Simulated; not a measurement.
**C2H3FSn: one molecule under many settings**

How do the results and run time of C2H3FSn respond when the settings are drawn wide?

Method: the settings change from run to run; program: unnamed code, Gaussian basis.

1 further run of the same task is left out (for a known fault of the program).

## Step 1: The relaxed structure

The structure was relaxed beforehand with PBE0-D4 in a triple-zeta def2 set. Sn takes a core potential in def2 sets; no spin-orbit term is included.

SMILES `F[C]1=[CH][SnH2]1`, 7 atoms, charge 0, spin multiplicity 1.

Atoms are counted from 1 here; the program's logs count them from 0.

Bond lengths: F1–C2 1.327 Å, C2–C3 1.320 Å, C2–Sn4 2.082 Å, C3–Sn4 2.121 Å, C3–H5 1.084 Å, Sn4–H6 1.699 Å, Sn4–H7 1.699 Å. Angles: F1–C2–C3 132.5°, F1–C2–Sn4 154.1°, C3–C2–Sn4 73.3°, C2–C3–Sn4 70.1°, C2–C3–H5 136.7°, Sn4–C3–H5 153.3°, C2–Sn4–C3 36.6°, C2–Sn4–H6 120.9°, C2–Sn4–H7 120.9°, C3–Sn4–H6 120.2°, C3–Sn4–H7 120.2°, H6–Sn4–H7 115.2°.

## Step 2: CAM-B3LYP/def2-mTZVP

Options: D3(BJ) dispersion.

in.yaml reads:

```yaml
crystal:
  periodic: [false, false, false]
  atoms:
    - {symbol: F, position_ang: [0.934348, -1.531265, 1.585198]}
    - {symbol: C, position_ang: [0.445675, -0.729489, 0.647623]}
    - {symbol: C, position_ang: [0.477930, -0.774924, -0.671581]}
    - {symbol: Sn, position_ang: [-0.578149, 0.950343, -0.033032]}
    - {symbol: H, position_ang: [0.885877, -1.435249, -1.427863]}
    - {symbol: H, position_ang: [-2.276831, 0.977989, -0.076911]}
    - {symbol: H, position_ang: [0.172349, 2.474693, -0.069132]}
basis:
  gaussian: {orbitals: def2-mTZVP}
hamiltonian: {xc: {name: CAM-B3LYP}, dispersion: d3bj}
output: {forces: true}
```

Command:

```bash
dft run in.yaml --threads 2 --pin off --events-out ev --progress --plain --max-ram 4352MiB
```

Log, shortened:

```text
Functional definition: CAM-B3LYP
  name "CAM-B3LYP"
  cite "Yanai, Tew & Handy, Chem. Phys. Lett. 393, 51 (2004) doi:10.1016/j.cplett.2004.06.011"
  cite "Iikura, Tsuneda, Yanai & Hirao, J. Chem. Phys. 115, 3540 (2001) doi:10.1063/1.1383587"
  cite "Becke, Phys. Rev. A 38, 3098 (1988) doi:10.1103/PhysRevA.38.3098"
  cite "Lee, Yang & Parr, Phys. Rev. B 37, 785 (1988) doi:10.1103/PhysRevB.37.785"
  cite "Vosko, Wilk & Nusair, Can. J. Phys. 58, 1200 (1980) doi:10.1139/p80-159"
[...]
  # Exact exchange under (alpha + beta erf(omega r))/r, Becke's under what is left of 1/r.
[...]
1037 factors; integrals over basis functions are off by at most 1.1e-3 eV
261 factors; integrals over basis functions are off by at most 9.0e-6 eV
[...]
mean field -10667.00852692 eV, -392.0053330063 hartree, gradient 3.3e-5 eV, S^2 0.000000; 0 other end points of the search recorded, 0 dependent functions left out
[...]
reference -10667.00865314 eV, -392.0053376447 hartree; 23, 23 occupied and 79, 79 virtual orbitals, 1037 factors
Total energy: -10667.12272201 eV, -392.0095295984 hartree
Atom 0 at     0.934348    -1.531265     1.585198 Å, force     0.161172    -0.267136     0.283716 eV/Å
Atom 1 at     0.445675    -0.729489     0.647623 Å, force    -0.091809     0.157677    -0.582340 eV/Å
Atom 2 at     0.477930    -0.774924    -0.671581 Å, force     0.060337    -0.095895     0.250637 eV/Å
Atom 3 at    -0.578149     0.950343    -0.033032 Å, force    -0.101263     0.161830    -0.047268 eV/Å
Atom 4 at     0.885877    -1.435249    -1.427863 Å, force    -0.026993     0.040495     0.074701 eV/Å
Atom 5 at    -2.276831     0.977989    -0.076911 Å, force     0.020864     0.014925     0.010229 eV/Å
Atom 6 at     0.172349     2.474693    -0.069132 Å, force    -0.022309    -0.011896     0.010326 eV/Å
Dipole moment:    -0.206812     0.340833    -0.244308 e Å
```

It took 2.4 s on 2 threads of Arm Neoverse V2, shared host.

Largest force 0.610 eV/Å, dipole 2.25 D.

## Step 3: wB97X-V/def2-TZVP

This run has charge -1, multiplicity 2, atoms shaken by 0.08 Å.

in.yaml reads:

```yaml
crystal:
  periodic: [false, false, false]
  atoms:
    - {symbol: F, position_ang: [1.027890, -1.573288, 1.541917]}
    - {symbol: C, position_ang: [0.452107, -0.830911, 0.660282]}
    - {symbol: C, position_ang: [0.449216, -0.697788, -0.732357]}
    - {symbol: Sn, position_ang: [-0.610203, 0.980038, -0.046624]}
    - {symbol: H, position_ang: [0.923276, -1.364621, -1.380386]}
    - {symbol: H, position_ang: [-2.249955, 0.997814, -0.243064]}
    - {symbol: H, position_ang: [0.197664, 2.508650, -0.107597]}
basis:
  gaussian: {orbitals: def2-TZVP}
total_charge: -1
magnetization: {spin_polarized: true, initial_magnetization: 1}
hamiltonian: {xc: {name: wB97X-V}}
```

Launched as before.

Log, shortened:

```text
Functional definition: wB97X-V
  name "wB97X-V"
  cite "Mardirossian & Head-Gordon, Phys. Chem. Chem. Phys. 16, 9904 (2014) doi:10.1039/C3CP54374A"
  cite "Becke, J. Chem. Phys. 107, 8554 (1997) doi:10.1063/1.475007"
  cite "Vydrov & Van Voorhis, J. Chem. Phys. 133, 244103 (2010) doi:10.1063/1.3521275"
[...]
      + integral(e_c_pw_opposite_spin*poly(b97_u_opposite, cos0, cos1)) + vv10(b, c)
1080 factors; their error is unknown
250 factors; integrals over basis functions are off by at most 1.0e-5 eV
[...]
mean field -10666.79438239 eV, -391.9974633398 hartree, gradient 4.6e-5 eV, S^2 0.759271; 2 other end points of the search recorded, 0 dependent functions left out
reference -10666.79438236 eV, -391.9974633387 hartree; 24, 23 occupied and 137, 138 virtual orbitals, 1080 factors
Total energy: -10666.79438236 eV, -391.9974633387 hartree
```

Run time: 17 s. Hardware: 2 threads of Arm Neoverse V2, shared host; peak memory 0.59 GiB.

⟨S²⟩ 0.759.

## Step 4: CAM-B3LYP/def2-mTZVP

in.yaml reads:

```yaml
crystal:
  periodic: [false, false, false]
  atoms:
    - {symbol: F, position_ang: [0.934348, -1.531265, 1.585198]}
    - {symbol: C, position_ang: [0.445675, -0.729489, 0.647623]}
    - {symbol: C, position_ang: [0.477930, -0.774924, -0.671581]}
    - {symbol: Sn, position_ang: [-0.578149, 0.950343, -0.033032]}
    - {symbol: H, position_ang: [0.885877, -1.435249, -1.427863]}
    - {symbol: H, position_ang: [-2.276831, 0.977989, -0.076911]}
    - {symbol: H, position_ang: [0.172349, 2.474693, -0.069132]}
basis:
  gaussian: {orbitals: def2-mTZVP}
hamiltonian: {xc: {name: CAM-B3LYP}}
output: {forces: true}
```

The command is unchanged.

Log, shortened:

```text
Functional definition: CAM-B3LYP
  name "CAM-B3LYP"
  cite "Yanai, Tew & Handy, Chem. Phys. Lett. 393, 51 (2004) doi:10.1016/j.cplett.2004.06.011"
  cite "Iikura, Tsuneda, Yanai & Hirao, J. Chem. Phys. 115, 3540 (2001) doi:10.1063/1.1383587"
  cite "Becke, Phys. Rev. A 38, 3098 (1988) doi:10.1103/PhysRevA.38.3098"
  cite "Lee, Yang & Parr, Phys. Rev. B 37, 785 (1988) doi:10.1103/PhysRevB.37.785"
  cite "Vosko, Wilk & Nusair, Can. J. Phys. 58, 1200 (1980) doi:10.1139/p80-159"
[...]
  # Exact exchange under (alpha + beta erf(omega r))/r, Becke's under what is left of 1/r.
[...]
1037 factors; integrals over basis functions are off by at most 1.1e-3 eV
261 factors; integrals over basis functions are off by at most 9.0e-6 eV
[...]
mean field -10667.00852692 eV, -392.0053330063 hartree, gradient 3.3e-5 eV, S^2 0.000000; 0 other end points of the search recorded, 0 dependent functions left out
[...]
reference -10667.00865314 eV, -392.0053376447 hartree; 23, 23 occupied and 79, 79 virtual orbitals, 1037 factors
Total energy: -10667.00865314 eV, -392.0053376447 hartree
Atom 0 at     0.934348    -1.531265     1.585198 Å, force     0.162992    -0.270126     0.286441 eV/Å
Atom 1 at     0.445675    -0.729489     0.647623 Å, force    -0.090452     0.155450    -0.581376 eV/Å
Atom 2 at     0.477930    -0.774924    -0.671581 Å, force     0.061810    -0.098300     0.249555 eV/Å
Atom 3 at    -0.578149     0.950343    -0.033032 Å, force    -0.103962     0.166247    -0.047787 eV/Å
Atom 4 at     0.885877    -1.435249    -1.427863 Å, force    -0.025692     0.038378     0.072784 eV/Å
Atom 5 at    -2.276831     0.977989    -0.076911 Å, force     0.017805     0.016710     0.010138 eV/Å
Atom 6 at     0.172349     2.474693    -0.069132 Å, force    -0.022501    -0.008359     0.010244 eV/Å
Dipole moment:    -0.206812     0.340833    -0.244308 e Å
```

Wall time 2.4 s (2 threads of Arm Neoverse V2, shared host).

Largest force 0.609 eV/Å, dipole 2.25 D.

## Step 5: LC-wPBE/def2-SVPD

Changes to in.yaml since step 4:

```diff
@@ -11,4 +11,4 @@
 basis:
-  gaussian: {orbitals: def2-mTZVP}
-hamiltonian: {xc: {name: CAM-B3LYP}}
+  gaussian: {orbitals: def2-SVPD}
+hamiltonian: {xc: {name: LC-wPBE}}
 output: {forces: true}
```

Same command.

Log, shortened:

```text
Functional definition: LC-wPBE
  name "LC-wPBE"
  cite "Vydrov & Scuseria, J. Chem. Phys. 125, 234109 (2006) doi:10.1063/1.2409292"
  cite "Heyd & Scuseria, J. Chem. Phys. 120, 7274 (2004) doi:10.1063/1.1668634"
  cite "Ernzerhof & Perdew, J. Chem. Phys. 109, 3313 (1998) doi:10.1063/1.476928"
  cite "Perdew, Burke & Ernzerhof, Phys. Rev. Lett. 77, 3865 (1996) doi:10.1103/PhysRevLett.77.3865"
  parent pbe
[...]
1068 factors; their error is unknown
508 factors; integrals over basis functions are off by at most 4.1e-5 eV
[...]
mean field -10662.05855964 eV, -391.8234250640 hartree, gradient 7.5e-5 eV, S^2 0.000000; 0 other end points of the search recorded, 0 dependent functions left out
[...]
reference -10662.05855965 eV, -391.8234250643 hartree; 23, 23 occupied and 96, 96 virtual orbitals, 1068 factors
Total energy: -10662.05855965 eV, -391.8234250643 hartree
Atom 0 at     0.934348    -1.531265     1.585198 Å, force     0.058584    -0.099176     0.091954 eV/Å
Atom 1 at     0.445675    -0.729489     0.647623 Å, force    -0.121248     0.202685     0.225546 eV/Å
Atom 2 at     0.477930    -0.774924    -0.671581 Å, force    -0.175980     0.292304    -0.133193 eV/Å
Atom 3 at    -0.578149     0.950343    -0.033032 Å, force     0.044849    -0.077572    -0.052694 eV/Å
Atom 4 at     0.885877    -1.435249    -1.427863 Å, force     0.100795    -0.166611    -0.160837 eV/Å
Atom 5 at    -2.276831     0.977989    -0.076911 Å, force     0.158027    -0.007434     0.014837 eV/Å
Atom 6 at     0.172349     2.474693    -0.069132 Å, force    -0.065028    -0.144195     0.014387 eV/Å
Dipole moment:    -0.219985     0.362316    -0.247065 e Å
```

Run time: 2.1 s. Hardware: 2 threads of Arm Neoverse V2, shared host.

Largest force 0.366 eV/Å, dipole 2.36 D.

## Step 6: CAM-B3LYP/def2-TZVPP

This run has a grid of angular degree 47, D3(BJ) dispersion.

Changes to in.yaml since step 5:

```diff
@@ -11,4 +11,4 @@
 basis:
-  gaussian: {orbitals: def2-SVPD}
-hamiltonian: {xc: {name: LC-wPBE}}
+  gaussian: {orbitals: def2-TZVPP, final_grid: {core_spheres: 20, valence_spheres: 16, degree: 47}}
+hamiltonian: {xc: {name: CAM-B3LYP}, dispersion: d3bj}
 output: {forces: true}
```

Launched as before.

Log, shortened:

```text
Functional definition: CAM-B3LYP
  name "CAM-B3LYP"
  cite "Yanai, Tew & Handy, Chem. Phys. Lett. 393, 51 (2004) doi:10.1016/j.cplett.2004.06.011"
  cite "Iikura, Tsuneda, Yanai & Hirao, J. Chem. Phys. 115, 3540 (2001) doi:10.1063/1.1383587"
  cite "Becke, Phys. Rev. A 38, 3098 (1988) doi:10.1103/PhysRevA.38.3098"
  cite "Lee, Yang & Parr, Phys. Rev. B 37, 785 (1988) doi:10.1103/PhysRevB.37.785"
  cite "Vosko, Wilk & Nusair, Can. J. Phys. 58, 1200 (1980) doi:10.1139/p80-159"
[...]
  # Exact exchange under (alpha + beta erf(omega r))/r, Becke's under what is left of 1/r.
[...]
1125 factors; their error is unknown
255 factors; integrals over basis functions are off by at most 1.6e-5 eV
[...]
mean field -10667.49389209 eV, -392.0231698472 hartree, gradient 1.5e-5 eV, S^2 0.000000; 0 other end points of the search recorded, 0 dependent functions left out
[...]
reference -10667.49401952 eV, -392.0231745301 hartree; 23, 23 occupied and 162, 162 virtual orbitals, 1125 factors
Total energy: -10667.60808839 eV, -392.0273664839 hartree
Atom 0 at     0.934348    -1.531265     1.585198 Å, force     0.070793    -0.118802     0.089219 eV/Å
Atom 1 at     0.445675    -0.729489     0.647623 Å, force    -0.087215     0.150015    -0.429276 eV/Å
Atom 2 at     0.477930    -0.774924    -0.671581 Å, force     0.018223    -0.026876     0.233265 eV/Å
Atom 3 at    -0.578149     0.950343    -0.033032 Å, force    -0.013324     0.017904    -0.023405 eV/Å
Atom 4 at     0.885877    -1.435249    -1.427863 Å, force    -0.037615     0.057622     0.110269 eV/Å
Atom 5 at    -2.276831     0.977989    -0.076911 Å, force     0.091953     0.001447     0.010062 eV/Å
Atom 6 at     0.172349     2.474693    -0.069132 Å, force    -0.042815    -0.081310     0.009866 eV/Å
Dipole moment:    -0.198762     0.327506    -0.232784 e Å
```

Run time: 5.5 s. Hardware: 2 threads of Arm Neoverse V2, shared host; peak memory 0.47 GiB.

Largest force 0.463 eV/Å, dipole 2.15 D.

## Step 7: RPBE/x2c-TZVPPall

Set apart from the defaults: charge +1, multiplicity 2, D3(BJ) dispersion.

Changes to in.yaml since step 6:

```diff
@@ -11,4 +11,6 @@
 basis:
-  gaussian: {orbitals: def2-TZVPP, final_grid: {core_spheres: 20, valence_spheres: 16, degree: 47}}
-hamiltonian: {xc: {name: CAM-B3LYP}, dispersion: d3bj}
+  gaussian: {orbitals: x2c-TZVPPall}
+total_charge: 1
+magnetization: {spin_polarized: true, initial_magnetization: 1}
+hamiltonian: {xc: {name: RPBE}, dispersion: d3bj}
 output: {forces: true}
```

Same command.

Log, shortened:

```text
Functional definition: RPBE
  name "RPBE"
  cite "Hammer, Hansen & Nørskov, Phys. Rev. B 59, 7413 (1999) doi:10.1103/PhysRevB.59.7413"
  cite "Perdew, Burke & Ernzerhof, Phys. Rev. Lett. 77, 3865 (1996) doi:10.1103/PhysRevLett.77.3865"
[...]
1261 factors; their error is unknown
[...]
mean field -172905.79287341 eV, -6354.1706883419 hartree, gradient 7.6e-6 eV, S^2 0.753616; 4 other end points of the search recorded, 0 dependent functions left out
[...]
reference -172905.79291044 eV, -6354.1706897029 hartree; 37, 36 occupied and 158, 159 virtual orbitals, 1261 factors
Total energy: -172906.77985636 eV, -6354.2069592965 hartree
Relativity: scalar
Atom 0 at     0.934348    -1.531265     1.585198 Å, force    -0.713025     1.154563     0.309564 eV/Å
Atom 1 at     0.445675    -0.729489     0.647623 Å, force     2.479696    -4.035488    -1.453481 eV/Å
Atom 2 at     0.477930    -0.774924    -0.671581 Å, force     0.178120    -0.314267     2.464591 eV/Å
Atom 3 at    -0.578149     0.950343    -0.033032 Å, force    -1.937479     3.175584    -0.880619 eV/Å
Atom 4 at     0.885877    -1.435249    -1.427863 Å, force    -0.080638     0.140719    -0.649346 eV/Å
Atom 5 at    -2.276831     0.977989    -0.076911 Å, force    -0.179259    -0.192406     0.105283 eV/Å
Atom 6 at     0.172349     2.474693    -0.069132 Å, force     0.252585     0.071296     0.104008 eV/Å
Dipole moment:    -0.008355     0.015574    -0.259797 e Å
```

Run time: 9.5 s. Hardware: 2 threads of Arm Neoverse V2, shared host.

Largest force 4.954 eV/Å, ⟨S²⟩ 0.754.

## Step 8: r2SCAN50/ANO-RCC-VTZP

This run has atoms shaken by 0.03 Å, D4 dispersion, the search for lower states set to off.

in.yaml reads:

```yaml
crystal:
  periodic: [false, false, false]
  atoms:
    - {symbol: F, position_ang: [0.912777, -1.508329, 1.620837]}
    - {symbol: C, position_ang: [0.440608, -0.774606, 0.645882]}
    - {symbol: C, position_ang: [0.467286, -0.779830, -0.679413]}
    - {symbol: Sn, position_ang: [-0.598071, 0.924891, -0.036681]}
    - {symbol: H, position_ang: [0.845929, -1.448612, -1.420810]}
    - {symbol: H, position_ang: [-2.294924, 0.980287, -0.133312]}
    - {symbol: H, position_ang: [0.199498, 2.501909, 0.004012]}
basis:
  gaussian: {orbitals: ANO-RCC-VTZP}
hamiltonian: {xc: {name: r2SCAN50}, dispersion: d4}
scf: {lower_state_search: off}
```

Launched as before.

Log, shortened:

```text
Functional definition: r2SCAN50
  name "r2SCAN50"
  cite "Bursch, Neugebauer, Ehlert & Grimme, J. Chem. Phys. 156, 134105 (2022) doi:10.1063/5.0086040"
  cite "Furness, Kaplan, Ning, Perdew & Sun, J. Phys. Chem. Lett. 11, 8208 (2020) doi:10.1021/acs.jpclett.0c02405"
  cite "Furness, Kaplan, Ning, Perdew & Sun, J. Phys. Chem. Lett. 11, 9248 (2020) doi:10.1021/acs.jpclett.0c03077"
  parent r2scan
[...]
1811 factors; their error is unknown
[...]
mean field -172908.02900805 eV, -6354.2528647743 hartree, gradient 7.7e-6 eV, S^2 0.000000; 0 other end points of the search recorded, 0 dependent functions left out
reference -172908.02902562 eV, -6354.2528654201 hartree; 37, 37 occupied and 163, 163 virtual orbitals, 1811 factors
Total energy: -172908.07091550 eV, -6354.2544048445 hartree
Relativity: scalar
Checks for a lower state left out: stability, starts, cluster_reference, orbital_swaps, neighbouring_geometries, increment
```

Wall time 8 s (2 threads of Arm Neoverse V2, shared host); peak memory 0.61 GiB.

## Step 9: wB97X/def2-TZVPP

This run has high accuracy.

in.yaml reads:

```yaml
crystal:
  periodic: [false, false, false]
  atoms:
    - {symbol: F, position_ang: [0.934348, -1.531265, 1.585198]}
    - {symbol: C, position_ang: [0.445675, -0.729489, 0.647623]}
    - {symbol: C, position_ang: [0.477930, -0.774924, -0.671581]}
    - {symbol: Sn, position_ang: [-0.578149, 0.950343, -0.033032]}
    - {symbol: H, position_ang: [0.885877, -1.435249, -1.427863]}
    - {symbol: H, position_ang: [-2.276831, 0.977989, -0.076911]}
    - {symbol: H, position_ang: [0.172349, 2.474693, -0.069132]}
basis:
  gaussian: {orbitals: def2-TZVPP}
hamiltonian: {xc: {name: wB97X}}
accuracy: high
```

Same command.

Log, shortened:

```text
Functional definition: wB97X
  name "wB97X"
  cite "Chai & Head-Gordon, J. Chem. Phys. 128, 084106 (2008) doi:10.1063/1.2834918"
  cite "Becke, J. Chem. Phys. 107, 8554 (1997) doi:10.1063/1.475007"
[...]
  # The coefficients of nought are those of the uniform gas.
[...]
      + exact_x_lr(omega)
[...]
      + integral(e_c_pw_opposite_spin*poly(b97_u_opposite, 1, cos1, cos2, cos3, cos4))
3290 factors; integrals over basis functions are off by at most 5.9e-9 eV
452 factors; integrals over basis functions are off by at most 1.6e-9 eV
[...]
mean field -10669.74728906 eV, -392.1059806586 hartree, gradient 5.4e-8 eV, S^2 0.000000; 0 other end points of the search recorded, 0 dependent functions left out
reference -10669.74728537 eV, -392.1059805229 hartree; 23, 23 occupied and 162, 162 virtual orbitals, 3290 factors
Total energy: -10669.74728537 eV, -392.1059805229 hartree
```

Run time: 28 s. Hardware: 2 threads of Arm Neoverse V2, shared host; peak memory 1.2 GiB.

## Step 10: The runs in one table

```csv
level,charge,multiplicity,geometry,functions,energy (eV),time
CAM-B3LYP/def2-mTZVP,0,1,relaxed,102,-10667.123,2.4 s
wB97X-V/def2-TZVP,-1,2,shaken,161,-10666.794,17 s
CAM-B3LYP/def2-mTZVP,0,1,relaxed,102,-10667.009,2.4 s
LC-wPBE/def2-SVPD,0,1,relaxed,119,-10662.059,2.1 s
CAM-B3LYP/def2-TZVPP,0,1,relaxed,185,-10667.608,5.5 s
RPBE/x2c-TZVPPall,1,2,relaxed,195,-172906.780,9.5 s
r2SCAN50/ANO-RCC-VTZP,0,1,shaken,200,-172908.071,8 s
wB97X/def2-TZVPP,0,1,relaxed,185,-10669.747,28 s
```

## Step 11: Outcome

| quantity | value |
| --- | --- |
| runs | 8 |
| quickest | LC-wPBE/def2-SVPD, 2.1 s |
| slowest | wB97X/def2-TZVPP, 28 s |
| spread of total energies, same state and geometry | 7.7 eV |
| dipole, same state and geometry | 2.15 to 2.36 D |

What this shows: wB97X/def2-TZVPP took 13 times as long as LC-wPBE/def2-SVPD. The jobs differ in tasks and options as well as level. At the PBE0-D4/def2-TZVP geometry and in the same state, runs without warnings or point charges leave forces up to 0.61 eV/Å (CAM-B3LYP/def2-mTZVP). At that geometry and state the dipole changes by 9 % between the lowest and highest value.
